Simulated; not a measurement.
# ZrHF2: one candidate of a structure search, part 3 of 3

Aim: relax a trial structure of ZrHF2 and see where it ends.

DFT PBE, scalar-relativistic, plane waves, PAW. Earlier steps stand in the parts before.

## Step 4: Spin check on a coarse mesh

File input.yaml:

```yaml
crystal:
  lattice:
    - [0.0, 3.4943773027, 3.4943773027]
    - [3.4943773027, 0.0, 3.4943773027]
    - [3.4943773027, 3.4943773027, 0.0]
  atoms:
    - { symbol: Zr, position: [0.75, 0.75, 0.75], spin: 1.0 }
    - { symbol: Zr, position: [0.5, 0.5, 0.5], spin: 1.0 }
    - { symbol: H, position: [0.25, 0.25, 0.25] }
    - { symbol: H, position: [0.0, 0.0, 0.0] }
    - { symbol: F, position: [0.125, 0.125, 0.125] }
    - { symbol: F, position: [0.625, 0.125, 0.125] }
    - { symbol: F, position: [0.125, 0.625, 0.125] }
    - { symbol: F, position: [0.125, 0.125, 0.625] }
basis:
  ecutwfc: 420
kpoints:
  mp_grid: { grid: [4, 4, 4] }
hamiltonian:
  xc: pbe
scf:
  occupations: { method: gaussian, width: 0.1 }
  lower_state_search: "off"
output:
  forces: true
  stress: true
  eigenvalues: true
  populations: true
magnetization:
  spin_polarized: true
```

Command:

```console
$ dft run input.yaml --threads 1 --pin off --max-ram 2560MiB --backend cpu --events-out ev --progress --plain --runs-dir out
```

Output (excerpt; [...] marks lines left out):

```text
[...]
SCF converged after 16 iterations
Magnetization: 2.0000 μB (28.0000 up, 26.0000 down)
Absolute magnetization: 2.0277 μB (∫|ρ↑−ρ↓|, with the PAW one-centre terms)
Spin contamination: 0.0335 ħ² per cell (⟨S²⟩ above its minimum at these occupations)
[...]
Free energy (F): -11627.102419 eV
[...]
E sigma→0 (E₀):  -11627.088179 eV
Entropy (-TS):   -0.028480 eV (-3.560 meV/atom)
Fermi energy:    11.462989 eV
[...]
  P = ⅓ Tr σ = 2.6611 GPa (26.611 kbar)
--- Band table (eV; the first three rows and the last of 16) ---
[...]
--- Löwdin populations: 8 sites ---
  site symbol       q [e]    m [muB]
     0     Zr     11.3903     0.9314
     1     Zr     11.3903     0.9314
     2      H      0.5709    -0.0044
     3      H      0.5709    -0.0044
     4      F      7.4667     0.0245
     5      F      7.4667     0.0245
     6      F      7.4667     0.0245
     7      F      7.4667     0.0245
  spilling = 0.003903 (of n_electrons = 54.000000)
```

Run time: 13 s. Hardware: 1 thread of Intel Xeon at 2.50GHz (Skylake/Cascade Lake), shared host; peak memory 0.39 GiB.

Site by site:

| atom | moment in the atom's sphere (μB) | Löwdin electrons |
| --- | --- | --- |
| Zr1 | 0.58 | 11.39 |
| Zr2 | 0.58 | 11.39 |
| H3 | 0.00 | 0.57 |
| H4 | 0.00 | 0.57 |
| F5 | 0.02 | 7.47 |
| F6 | 0.02 | 7.47 |
| F7 | 0.02 | 7.47 |
| F8 | 0.02 | 7.47 |

The Löwdin counts miss 0.21 of the 54 electrons, which the atomic orbitals do not span, so they are no charges.

The same cell is solved with trial moments on Zr. The largest site moment that stays is 0.58 μB and the cell's total 2.00 μB. The workflow keeps spin only above 0.25 μB on a site, so spin is kept from here on.

## Step 5: Final relaxation

The end of the coarse run is made exact in the group found at a tolerance of 0.06 Å and reduced to its primitive cell.

Edit input.yaml of step 4 so:

```diff
@@ -6,4 +6,4 @@
   atoms:
-    - { symbol: Zr, position: [0.75, 0.75, 0.75], spin: 1.0 }
-    - { symbol: Zr, position: [0.5, 0.5, 0.5], spin: 1.0 }
+    - { symbol: Zr, position: [0.75, 0.75, 0.75], spin: 0.64 }
+    - { symbol: Zr, position: [0.5, 0.5, 0.5], spin: 0.64 }
     - { symbol: H, position: [0.25, 0.25, 0.25] }
@@ -17,3 +17,3 @@
 kpoints:
-  mp_grid: { grid: [4, 4, 4] }
+  mp_grid: { grid: [10, 10, 10] }
 hamiltonian:
@@ -22,3 +22,2 @@
   occupations: { method: gaussian, width: 0.1 }
-  lower_state_search: "off"
 output:
@@ -30 +29,6 @@
   spin_polarized: true
+relax:
+  adjacent_minimum: "off"
+  f_tol: 0.01
+  max_steps: 80
+  cell: { stress_tol: 0.05 }
```

Command:

```console
$ dft run input.yaml --threads 1 --pin off --max-ram 2560MiB --backend cpu --events-out ev --progress --plain --runs-dir out
```

Output:

```text
Warning: RAYON_NUM_THREADS=1 ignored (pool sized by the plan → 1); use --threads N
[... 10 set-up lines as earlier in the session ...]
Crystal: 8 atoms, lattice volume = 85.337 Å³
Basis set: ecut = 420 eV, 1687 PW (Γ), exchange–correlation on 72×72×72 points (8 copies of the dense FFT grid, shifted against one another)
Bands: 36, of which v1, the nominal top of the filled ones, is band 27 counted from 1 (26 counted from 0)
[... 1 set-up line as earlier in the session ...]
Space group: Fd-3m (ITA 227), of the structure as read, at distance tolerance 4.4e-5 Å
Magnetic group: BNS 227.128 (UNI 1630), of the structure as read, at distance tolerance 4.4e-5 Å
k-points: 47 of 1000
[... 7 set-up lines as earlier in the session ...]
Initial density: superposition of atomic densities (chi_scale 0.1, normalization cell, long waves kept (reshape's long-wave potential 0.04 eV rms))
Starting moments: Σ|m| = 1.28 μB on 2 of 8 sites
[... 2 set-up lines as earlier in the session ...]
SCF iter   1: F=—  HF=-11646.064417 eV  |F-HF|=—  |Δ(HF+E_count)|=         —  Δρ=1.91e-1 (↑1.85e-1 ↓1.91e-1)  dr2=1.89e2  dr2_m=3.15e-2  M=0.732 μB ∫|m|=0.838 μB  β_m=0.30  ethr=3.10e-3  ⟨swp⟩=5.3  Hψ=14118  notcnv=0
Mixer restart at iter 1: flushing history
preconditioner: auto → Kerker (q_TF=auto, 2.528 Å⁻¹)  [metal: Δε(μ)=0.005 eV  Ē_g=8.065 eV  σ=0.100 eV  W_gap=0.03  n_scr=14 (ndim 8)  ℏωp=24.8 eV  f_vac=0.000  D(μ)=13.07/eV (n_scr^D=180)]
spin=Collinear: Kerker preconditioning applied to the charge; magnetization (m = ρ↑ − ρ↓) channel mixes plain (no charge-response kernel on spin).
SCF iter   2: F=—  HF=-11633.068953 eV  |F-HF|=—  |Δ(HF+E_count)|=    1.30e1  Δρ=4.92e-2 (↑4.25e-2 ↓4.92e-2)  dr2=1.75e1  dr2_m=3.07e-2  M=0.486 μB ∫|m|=0.579 μB  β_m=0.33  ethr=3.10e-3  ⟨swp⟩=4.0  Hψ=8796  notcnv=0  defer=127
SCF iter   3: F=—  HF=-11630.683756 eV  |F-HF|=—  |Δ(HF+E_count)|=    2.39e0  Δρ=3.61e-2 (↑3.03e-2 ↓3.61e-2)  dr2=9.70e0  dr2_m=2.08e-2  M=0.376 μB ∫|m|=0.431 μB  β_m=0.57  ethr=3.10e-3  ⟨swp⟩=2.3  Hψ=5182  notcnv=0  defer=124
SCF iter   4: F=—  HF=-11626.838728 eV  |F-HF|=—  |Δ(HF+E_count)|=    3.85e0  Δρ=1.27e-2 (↑1.19e-2 ↓1.27e-2)  dr2=5.45e-1  dr2_m=9.77e-4  M=0.158 μB ∫|m|=0.159 μB  β_m=0.79  ethr=3.10e-3  ⟨swp⟩=3.1  Hψ=7732  notcnv=0  defer=227
SCF iter   5: F=—  HF=-11626.945087 eV  |F-HF|=—  |Δ(HF+E_count)|=   1.06e-1  Δρ=4.09e-3 (↑4.09e-3 ↓3.98e-3)  dr2=6.32e-2  dr2_m=6.83e-4  M=0.278 μB ∫|m|=0.278 μB  β_m=0.89  ethr=1.01e-3  ⟨swp⟩=2.9  Hψ=6514  notcnv=0  defer=204
SCF iter   6: F=—  HF=-11626.950414 eV  |F-HF|=—  |Δ(HF+E_count)|=         —  Δρ=4.49e-3 (↑3.86e-3 ↓4.49e-3)  dr2=4.18e-3  dr2_m=1.24e-2  M=0.697 μB ∫|m|=0.698 μB  β_m=0.89  ethr=1.17e-4  ⟨swp⟩=2.3  Hψ=5917  notcnv=0  defer=201
Mixer restart at iter 6: flushing history
SCF iter   7: F=—  HF=-11626.978858 eV  |F-HF|=—  |Δ(HF+E_count)|=   2.84e-2  Δρ=5.96e-3 (↑5.27e-3 ↓5.96e-3)  dr2=6.33e-3  dr2_m=2.29e-2  M=1.222 μB ∫|m|=1.227 μB  β_m=0.89  ethr=7.74e-6  ⟨swp⟩=2.0  Hψ=5841  notcnv=0  defer=201
SCF iter   8: F=-11627.083630 eV  HF=-11627.085224 eV  |F-HF|=1.59e-3  |Δ(HF+E_count)|=   1.06e-1  Δρ=3.87e-3 (↑2.85e-3 ↓3.87e-3)  dr2=1.13e-2  dr2_m=4.22e-3  M=1.991 μB ∫|m|=2.008 μB  β_m=0.94  ethr=7.74e-6  ⟨swp⟩=3.0  Hψ=6913  notcnv=0  defer=201
SCF iter   9: F=-11627.085577 eV  HF=-11627.091364 eV  |F-HF|=5.79e-3  |Δ(HF+E_count)|=   6.14e-3  Δρ=1.80e-3 (↑1.58e-3 ↓1.80e-3)  dr2=7.42e-3  dr2_m=4.24e-4  M=1.999 μB ∫|m|=2.022 μB  β_m=0.91  ethr=7.74e-6  ⟨swp⟩=2.1  Hψ=6522  notcnv=0  defer=178
SCF iter  10: F=-11627.086045 eV  HF=-11627.077001 eV  |F-HF|=9.04e-3  |Δ(HF+E_count)|=   1.44e-2  Δρ=4.53e-3 (↑3.89e-3 ↓4.53e-3)  dr2=2.21e-3  dr2_m=1.36e-2  M=1.978 μB ∫|m|=1.994 μB  β_m=0.55  ethr=7.74e-6  ⟨swp⟩=2.0  Hψ=5769  notcnv=0  defer=178
SCF iter  11: F=-11627.090428 eV  HF=-11627.089600 eV  |F-HF|=8.28e-4  |Δ(HF+E_count)|=   1.26e-2  Δρ=8.87e-4 (↑8.87e-4 ↓8.32e-4)  dr2=2.68e-4  dr2_m=5.01e-4  M=2.000 μB ∫|m|=2.027 μB  β_m=0.80  ethr=4.08e-6  ⟨swp⟩=3.0  Hψ=6590  notcnv=0  defer=179
SCF iter  12: F=-11627.089892 eV  HF=-11627.087773 eV  |F-HF|=2.12e-3  |Δ(HF+E_count)|=   1.83e-3  Δρ=2.01e-3 (↑1.85e-3 ↓2.01e-3)  dr2=4.19e-4  dr2_m=2.82e-3  M=2.002 μB ∫|m|=2.031 μB  β_m=0.90  ethr=4.97e-7  ⟨swp⟩=2.4  Hψ=6539  notcnv=0  defer=173  recentre
SCF iter  13: F=-11627.090615 eV  HF=-11627.090574 eV  |F-HF|=4.11e-5  |Δ(HF+E_count)|=   2.80e-3  Δρ=3.20e-4 (↑2.88e-4 ↓3.20e-4)  dr2=1.31e-5  dr2_m=7.00e-5  M=2.000 μB ∫|m|=2.024 μB  β_m=0.84  ethr=4.97e-7  ⟨swp⟩=3.0  Hψ=6355  notcnv=0  defer=172
SCF iter  14: F=-11627.090632 eV  HF=-11627.090628 eV  |F-HF|=3.44e-6  |Δ(HF+E_count)|=   5.44e-5  Δρ=9.12e-5 (↑8.32e-5 ↓9.12e-5)  dr2=8.93e-7  dr2_m=5.77e-6  M=2.000 μB ∫|m|=2.024 μB  β_m=0.92  ethr=2.43e-8  ⟨swp⟩=2.2  Hψ=6012  notcnv=0  defer=172
SCF iter  15: F=-11627.090633 eV  HF=-11627.090633 eV  |F-HF|=8.73e-10  |Δ(HF+E_count)|=   4.77e-6  Δρ=1.36e-6 (↑1.13e-6 ↓1.36e-6)  dr2=4.04e-9  dr2_m=2.34e-10  M=2.000 μB ∫|m|=2.025 μB  β_m=0.96  ethr=1.65e-9  ⟨swp⟩=2.6  Hψ=6115  notcnv=0  defer=172
SCF iter  16: F=-11627.090633 eV  HF=-11627.090633 eV  |F-HF|=7.82e-11  |Δ(HF+E_count)|=   1.88e-9  Δρ=5.13e-7 (↑3.48e-7 ↓5.13e-7)  dr2=3.21e-10  dr2_m=8.25e-11  M=2.000 μB ∫|m|=2.025 μB  ethr=7.47e-12  ⟨swp⟩=7.0  Hψ=12718  notcnv=0
at 1 of the mixer's solves, the last at iteration 7, it left a direction of its history that read negative out of its fit and stepped the other way along it
SCF 1 converged in 16 iterations: F = -11627.090633 eV  dr2 = 3.21e-10
relax step   1: F+E_penalty+E_count = -11627.09063284 eV  Δ(F+E_penalty+E_count) = +0.000e0 eV  max|allowed force component| = 8.005e-18 eV/Å  Δτ_max = 0.0000 Å  P = +2.438 GPa  Ω = 85.337 Å³  (16 SCF iters, dr2 threshold 1.00e-7 eV, accepted)
[... 18 lines left out ...]
relax step   2: F+E_penalty+E_count = -11627.09526484 eV  Δ(F+E_penalty+E_count) = -4.632e-3 eV  max|allowed force component| = 1.246e-17 eV/Å  Δτ_max = 0.0000 Å  P = -0.564 GPa  Ω = 88.054 Å³  energy of the carried Pulay correction = -1.073e-2 eV  (8 SCF iters, dr2 threshold 8.00e-7 eV, accepted)
[... 11 lines left out ...]
relax step   3: F+E_penalty+E_count = -11627.09825270 eV  Δ(F+E_penalty+E_count) = -2.988e-3 eV  max|allowed force component| = 1.124e-17 eV/Å  Δτ_max = 0.0000 Å  P = -0.014 GPa  Ω = 87.531 Å³  energy of the carried Pulay correction = -8.691e-3 eV  (6 SCF iters, dr2 threshold 7.94e-7 eV, accepted)
[... 12 lines left out ...]
relax step   4: F+E_penalty+E_count = -11627.10862402 eV  Δ(F+E_penalty+E_count) = -1.037e-2 eV  max|allowed force component| = 9.776e-18 eV/Å  Δτ_max = 0.0000 Å  P = +0.226 GPa  Ω = 87.531 Å³  stress off target by 2.26e-1 GPa  SCF on the basis re-selected at this cell (its energy is not comparable with the rows above)  (7 SCF iters)
[... 12 lines left out ...]
relax step   5: F+E_penalty+E_count = -11627.10792758 eV  Δ(F+E_penalty+E_count) = +6.964e-4 eV  max|allowed force component| = 1.121e-17 eV/Å  Δτ_max = 0.0000 Å  P = +0.016 GPa  Ω = 87.745 Å³  energy of the carried Pulay correction = -8.581e-4 eV  (6 SCF iters, dr2 threshold 1.28e-7 eV, accepted)
[... 9 lines left out ...]
relax step   6: F+E_penalty+E_count = -11627.10876109 eV  Δ(F+E_penalty+E_count) = -8.335e-4 eV  max|allowed force component| = 1.178e-17 eV/Å  Δτ_max = 0.0000 Å  P = +0.025 GPa  Ω = 87.745 Å³  stress off target by 2.49e-2 GPa  SCF on the basis re-selected at this cell (its energy is not comparable with the rows above)  (5 SCF iters)
basis re-selected at this cell: Δ(F+E_penalty+E_count) = -8.335e-4 eV, ΔP = +0.009 GPa vs the last step (what re-selecting the basis moved, of the pressure what is left beyond the Pulay correction that the steps carried, after the strain that the cell walked since its last selection, with what the two solves' SCF thresholds leave and, on support functions, any second-order correction that the steps lacked; it is no measure of the basis error at this ecutwfc). This SCF's stress stands 2.49e-2 GPa from its target on what of the cell is left free (relax.cell.stress_tol is 5.00e-2 GPa) and its largest allowed force component is 1.18e-17 eV/Å (relax.f_tol is 1.00e-2 eV/Å): within both
SCF converged after 5 iterations
Magnetization: 2.0002 μB (28.0001 up, 25.9999 down)
Absolute magnetization: 2.0288 μB (∫|ρ↑−ρ↓|, with the PAW one-centre terms)
Spin contamination: 0.0329 ħ² per cell (⟨S²⟩ above its minimum at these occupations)
Per-site moments (μB) at R_I (Å): [(0.5798855820704932, 1.206308562189577), (0.5798855820704933, 1.206308562189577), (-0.0040986236505846565, 0.6299741005957491), (-0.004098623650584692, 0.6299741005957492), (0.025622592180783037, 0.6299741005957492), (0.025622592180783027, 0.6299741005957491), (0.025622592180783058, 0.6299741005957491), (0.025622592180783124, 0.6299741005957491)]
Free energy (F): -11627.108761 eV
Harris-Foulkes:  -11627.108761 eV  (|F-HF|=3.09e-10)
Internal energy: -11627.080185 eV  (E = F + TS)
E sigma→0 (E₀):  -11627.094473 eV
Entropy (-TS):   -0.028576 eV (-3.572 meV/atom)
Fermi energy:    11.061867 eV
--- Per-component energies (eV) ---
  E_band       = -314.409975
  E_kinetic    = 1511.303353
  E_local      = -3316.046871  (includes V_loc(G=0)·N_el)
  E_nonlocal   = 460.899643
  E_hartree    = 1131.833977
  E_xc         = -656.169842
  E_vxc        = -808.854569  (∫ρ·V_xc dr)
  E_paw        = -6710.477085  (= ΣΔE_a)
  E_vpaw       = -425.386339  (= ΣTr[D̂ρ^β])
  E_aug_tail   = 0.006853  (compensation charges beyond the density's cutoff)
  E_ewald      = -4048.430214
  E_smearing   = -0.028576  (= −TS)
  E_closure    = 0.000000  (closes the sum)
  Σ components = -11627.108761   (vs F -11627.108761, Δ=0.00e0)
--- Forces (eV/Å), atoms counted from 1 ---
  atom   1  Zr    -0.00000000    -0.00000000     0.00000000
  atom   2  Zr     0.00000000     0.00000000    -0.00000000
  atom   3  H     -0.00000000    -0.00000000     0.00000000
  atom   4  H      0.00000000     0.00000000     0.00000000
  atom   5  F      0.00000000    -0.00000000     0.00000000
  atom   6  F      0.00000000    -0.00000000    -0.00000000
  atom   7  F      0.00000000    -0.00000000    -0.00000000
  atom   8  F      0.00000000    -0.00000000    -0.00000000
  max |Σ_I F_I| component: 2.89e-18 eV/Å
--- Stress (GPa, compression-positive) ---
        0.024937       0.000000       0.000000
        0.000000       0.024937       0.000000
        0.000000       0.000000       0.024937
  P = ⅓ Tr σ = 0.0249 GPa (0.249 kbar)
--- Band table (eV; the first three rows and the last of 94) ---
  k-point 0 ↑: bands = ["-38.6611", "-38.4942", "-16.8843", "-16.8843", "-16.8843", "-16.4788", "-16.4788", "-16.4788", "-15.4864", "-14.0857", "-14.0857", "-14.0857", "-1.2348", "2.6948", "2.6948", "2.6948", "3.3052", "3.3052", "5.4472", "5.4472", "5.4472", "5.4578", "5.4578", "5.4578", "8.6459", "10.2026", "10.2026", "10.2026", "11.2784", "11.6070", "11.6070", "13.2282", "13.2282", "13.2282", "14.1177", "14.1177"]
[... 3 lines left out ...]
--- Relaxed structure (4 steps of the walk, 4 accepted, 2 SCFs on fresh bases) ---
  F+E_penalty+E_count = -11627.10876109 eV   max|allowed force component| = 1.178e-17 eV/Å   (the final SCF, on the basis selected at the relaxed cell)
  cell:  # Å, volume = 87.7454 Å³
    - [-7.754519312562975e-34, 3.5269402818079825, 3.5269402818079825]
    - [3.5269402818079825, -7.81821146297417e-34, 3.5269402818079825]
    - [3.5269402818079825, 3.5269402818079825, 2.4839938660365997e-34]
  atoms:
    - { symbol: Zr, position: [0.7499999999999999, 0.7499999999999999, 0.7499999999999999] }
    - { symbol: Zr, position: [0.5, 0.5, 0.5] }
    - { symbol: H, position: [0.25, 0.25, 0.25] }
    - { symbol: H, position: [-3.3193309097021646e-35, -9.127543275783949e-37, 2.775266536555928e-35] }
    - { symbol: F, position: [0.125, 0.125, 0.125] }
    - { symbol: F, position: [0.6249999999999999, 0.125, 0.125] }
    - { symbol: F, position: [0.125, 0.6249999999999999, 0.125] }
    - { symbol: F, position: [0.125, 0.125, 0.6249999999999999] }
--- Löwdin populations: 8 sites ---
  site symbol       q [e]    m [muB]
     0     Zr     11.3774     0.9279
     1     Zr     11.3774     0.9279
     2      H      0.5719    -0.0046
     3      H      0.5719    -0.0046
     4      F      7.4717     0.0260
     5      F      7.4717     0.0260
     6      F      7.4717     0.0260
     7      F      7.4717     0.0260
  spilling = 0.003974 (of n_electrons = 54.000000)
```

It took 4.6 min on 1 thread of Intel Xeon at 2.50GHz (Skylake/Cascade Lake), shared host; peak memory 0.57 GiB.

Relaxation path:

| step | E - E(step 1) (eV/cell) | largest force component (eV/Å) | pressure (GPa) | volume (Å³) |
| --- | --- | --- | --- | --- |
| 1 | 0.0000 | 0.0000 | 2.44 | 85.34 |
| 2 | -0.0046 | 0.0000 | -0.56 | 88.05 |
| 3 | -0.0076 | 0.0000 | -0.01 | 87.53 |
| 4 | -0.0180 | 0.0000 | 0.23 | 87.53 |
| 5 | -0.0173 | 0.0000 | 0.02 | 87.75 |
| 6 | -0.0181 | 0.0000 | 0.02 | 87.75 |

Step 1 is the start. Steps 4, 6 each repeat the geometry before them on a plane-wave basis chosen anew, so the energy can jump there without any move.

Lengths and angles in the start's conventional setting:

|  | before | after | change |
| --- | --- | --- | --- |
| a (Å) | 6.989 | 7.054 | +0.9 % |
| b (Å) | 6.989 | 7.054 | +0.9 % |
| c (Å) | 6.989 | 7.054 | +0.9 % |
| volume (Å³/atom) | 10.67 | 10.97 | +2.8 % |
| shortest distance (Å) | 1.513 | 1.527 | +0.9 % |
| space group (0.01 Å) | Fd-3m | Fd-3m | same |

The run keeps the 48 symmetry operations of the start, so it could not have lowered the symmetry.

By site:

```csv
atom,moment in the atom's sphere (μB),Löwdin electrons
Zr1,0.58,11.38
Zr2,0.58,11.38
H3,0.00,0.57
H4,0.00,0.57
F5,0.03,7.47
F6,0.03,7.47
F7,0.03,7.47
F8,0.03,7.47
```

The Löwdin counts miss 0.21 of the 54 electrons, which the atomic orbitals do not span, so they are no charges.

## Step 6: What came out

This closing draws on all 3 parts. Changes of volume or cell count from the first structure of part 1.

```
                                                              quantity                                                                      value
                                symmetry at the end (tolerance 0.05 Å)                                                space group Fd-3m (No. 227)
                                                     conventional cell  a = 7.054 Å, b = 7.054 Å, c = 7.054 Å, α = 90.00°, β = 90.00°, γ = 90.00°
                                                                volume                                                              10.97 Å³/atom
energy over the elements (uncorrected; H, N, O, F and Cl as molecules)                                                              -0.66 eV/atom
                                                       gap on the mesh                                                               none (metal)
                                                          total moment                                                               2.00 μB/cell
```

What this shows: The space group Fd-3m (No. 227) is kept, and the volume per atom shrinks by 9.3 % from the first guess. It lies below the elements, which doesn't yet make it stable: competing phases were not computed in this session. No finished test with a distortion of lower symmetry is shown, so the end may be a saddle point. Other magnetic orders were not searched.
